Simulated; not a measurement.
## Molecular dynamics of CrH6SO7

The input (input.yaml):

```yaml
crystal:
  lattice:
    - [5.902931, 0.0, 0.0]
    - [2.949516, 6.835129, 0.0]
    - [0.648138, -0.000573, 7.664265]
  atoms:
    - { symbol: Cr, position: [0.132186, 0.73086, 0.992323], spin: 1.5 }
    - { symbol: Cr, position: [0.863348, 0.269192, 0.493007], spin: 1.5 }
    - { symbol: H, position: [0.031932, 0.791773, 0.35143] }
    - { symbol: H, position: [0.823701, 0.208341, 0.852032] }
    - { symbol: H, position: [0.967611, 0.608863, 0.29232] }
    - { symbol: H, position: [0.576567, 0.39115, 0.792917] }
    - { symbol: H, position: [0.504114, 0.61916, 0.218062] }
    - { symbol: H, position: [0.12396, 0.380723, 0.718507] }
    - { symbol: H, position: [0.608337, 0.673341, 0.027909] }
    - { symbol: H, position: [0.282211, 0.326689, 0.528276] }
    - { symbol: H, position: [0.702971, 0.838446, 0.792663] }
    - { symbol: H, position: [0.54212, 0.161716, 0.29293] }
    - { symbol: H, position: [0.632588, 0.946574, 0.982183] }
    - { symbol: H, position: [0.579668, 0.053337, 0.482288] }
    - { symbol: S, position: [0.381969, 0.769263, 0.573345] }
    - { symbol: S, position: [0.151199, 0.23071, 0.073771] }
    - { symbol: O, position: [0.534397, 0.885031, 0.612264] }
    - { symbol: O, position: [0.419323, 0.114863, 0.112648] }
    - { symbol: O, position: [0.330764, 0.672856, 0.743247] }
    - { symbol: O, position: [0.003619, 0.327188, 0.243654] }
    - { symbol: O, position: [0.140479, 0.904244, 0.501406] }
    - { symbol: O, position: [0.044563, 0.095725, 0.001807] }
    - { symbol: O, position: [0.526142, 0.605923, 0.444583] }
    - { symbol: O, position: [0.132127, 0.39401, 0.945016] }
    - { symbol: O, position: [0.709876, 0.263199, 0.753519] }
    - { symbol: O, position: [0.972849, 0.736918, 0.252982] }
    - { symbol: O, position: [0.109076, 0.380316, 0.587767] }
    - { symbol: O, position: [0.488913, 0.619552, 0.087305] }
    - { symbol: O, position: [0.585159, 0.174281, 0.416559] }
    - { symbol: O, position: [0.758833, 0.825757, 0.916278] }
magnetization:
  spin_polarized: true
basis:
  ecutwfc: 420.0
kpoints:
  mp_grid: { grid: [2, 1, 1] }
hamiltonian:
  xc: pbe
scf:
  occupations: { method: fermi_dirac, width: 0.05 }
  lower_state_search: "off"
md:
  timestep: 0.5
  n_steps: 400
  ensemble: nvt_nose_hoover
  temperature: 2400.0
  initial_velocities: maxwell_boltzmann
  seed: 406274
  nose_hoover: { tau: 200.0, chain_length: 3 }
```

Launched with:

```bash
$ dft run input.yaml --threads 1 --pin off --max-ram 3072MiB --backend cpu --events-out ev --progress --plain --runs-dir out
```

It starts from an unrelaxed structure (largest force component 0.84 eV/Å).

Output, in part (step lines):

```
md step     0: t =     0.00 fs  T =  2400.0 K  F+E_penalty+E_count = -16694.10633247 eV  E_kin = 8.996496 eV  conserved = -16685.10983655 eV  (14 SCF iters)
md step     1: t =     0.50 fs  T =  2368.3 K  F+E_penalty+E_count = -16693.98645812 eV  E_kin = 8.877595 eV  conserved = -16685.10886337 eV  (8 SCF iters)
md step     2: t =     1.00 fs  T =  2292.2 K  F+E_penalty+E_count = -16693.69847173 eV  E_kin = 8.592460 eV  conserved = -16685.10601415 eV  (8 SCF iters)
md step     3: t =     1.50 fs  T =  2184.0 K  F+E_penalty+E_count = -16693.28832698 eV  E_kin = 8.186829 eV  conserved = -16685.10150664 eV  (8 SCF iters)
md step     4: t =     2.00 fs  T =  2062.2 K  F+E_penalty+E_count = -16692.82670102 eV  E_kin = 7.730364 eV  conserved = -16685.09636114 eV  (8 SCF iters)
md step     5: t =     2.50 fs  T =  1947.4 K  F+E_penalty+E_count = -16692.39232181 eV  E_kin = 7.299822 eV  conserved = -16685.09255163 eV  (8 SCF iters)
md step     6: t =     3.00 fs  T =  1854.3 K  F+E_penalty+E_count = -16692.04266463 eV  E_kin = 6.951034 eV  conserved = -16685.09172478 eV  (8 SCF iters)
md step     7: t =     3.50 fs  T =  1786.6 K  F+E_penalty+E_count = -16691.79044398 eV  E_kin = 6.696972 eV  conserved = -16685.09362639 eV  (8 SCF iters)
[... lines left out ...]
```

The steps, from the saved trajectory:

| time (fs) | T (K) | potential energy less start (eV) | conserved less start (meV/atom) |
| --- | --- | --- | --- |
| 0.0 | 2400 | 0.000 | 0.00 |
| 6.5 | 1484 | 3.446 | 0.44 |
| 13.0 | 1051 | 5.081 | 0.60 |
| 19.5 | 1219 | 4.447 | 0.27 |
| 26.0 | 1039 | 5.145 | 0.52 |
| 32.5 | 1143 | 4.778 | 0.67 |
| 39.0 | 1102 | 4.942 | 0.35 |
| 45.5 | 1136 | 4.851 | 0.52 |
| 52.0 | 1319 | 4.182 | 0.06 |
| 58.5 | 1034 | 5.303 | 0.52 |
| 65.0 | 1057 | 5.261 | 0.63 |
| 71.5 | 1068 | 5.256 | 0.43 |
| 78.0 | 1168 | 4.934 | 0.37 |
| 84.5 | 1152 | 5.052 | 0.33 |
| 91.0 | 1137 | 5.180 | 0.62 |
| 97.5 | 1268 | 4.764 | 0.51 |
| 104.0 | 1372 | 4.441 | 0.23 |
| 110.5 | 1203 | 5.169 | 0.61 |
| 117.0 | 1203 | 5.247 | 0.47 |
| 123.5 | 1205 | 5.313 | 0.44 |
| 130.0 | 1124 | 5.709 | 0.64 |
| 136.5 | 1381 | 4.820 | 0.21 |
| 143.0 | 1204 | 5.595 | 0.87 |
| 149.5 | 1361 | 5.084 | 0.31 |
| 156.0 | 1280 | 5.476 | 0.40 |
| 162.5 | 1261 | 5.646 | 0.80 |
| 169.0 | 1494 | 4.855 | 0.47 |
| 175.5 | 1204 | 6.037 | 0.68 |
| 182.0 | 1153 | 6.300 | 0.60 |
| 188.5 | 1199 | 6.202 | 0.72 |
| 195.0 | 1185 | 6.328 | 0.68 |

All steps were run. The conserved energy stayed within 0.92 meV per atom of its start (net change 0.51 meV per atom), so the integration is sound. The mean temperature of the second half is 47 % below the set value. A run of 0.2 ps of so small a system gives no equilibrium averages. No Hubbard correction was used and the magnetic state wasn't searched. Limits of this set-up: coarse k mesh.

Mean squared displacements from the first frame to the last, about the centre of mass: Cr 0.08 Å², H 1.40 Å², S 0.17 Å², O 0.75 Å².

Last frame:

```xyz
30
Lattice="5.9029 0.0000 0.0000 2.9495 6.8351 0.0000 0.6481 -0.0006 7.6643" Properties=species:S:1:pos:R:3
Cr 3.652 5.016 7.658
Cr 6.312 1.931 3.410
H 2.778 5.322 3.077
H 5.672 1.615 6.068
H 7.326 4.665 2.220
H 4.895 2.673 5.480
H 5.068 4.490 1.675
H 2.468 3.162 4.070
H 5.500 3.535 0.445
H 1.609 3.039 5.487
H 7.106 6.322 6.556
H 5.195 0.838 1.310
H 6.892 5.948 8.065
H 5.437 0.084 2.771
S 5.028 5.562 4.640
S 1.527 1.215 0.714
O 6.122 6.474 5.083
O 1.211 -0.102 1.303
O 4.720 4.587 5.869
O 1.072 2.463 1.574
O 3.748 6.251 4.182
O 0.282 1.336 -0.239
O 5.365 4.502 3.548
O 3.428 1.461 7.621
O 5.100 1.787 5.273
O 8.308 4.930 2.144
O 1.597 3.071 4.438
O 4.896 4.241 0.761
O 5.024 0.810 2.228
O 7.359 5.737 7.263
```

Time of the run: 16 min on 1 thread of AMD EPYC 9R45 96-Core Processor (Zen 5), on a shared host, peak memory 0.78 GiB.
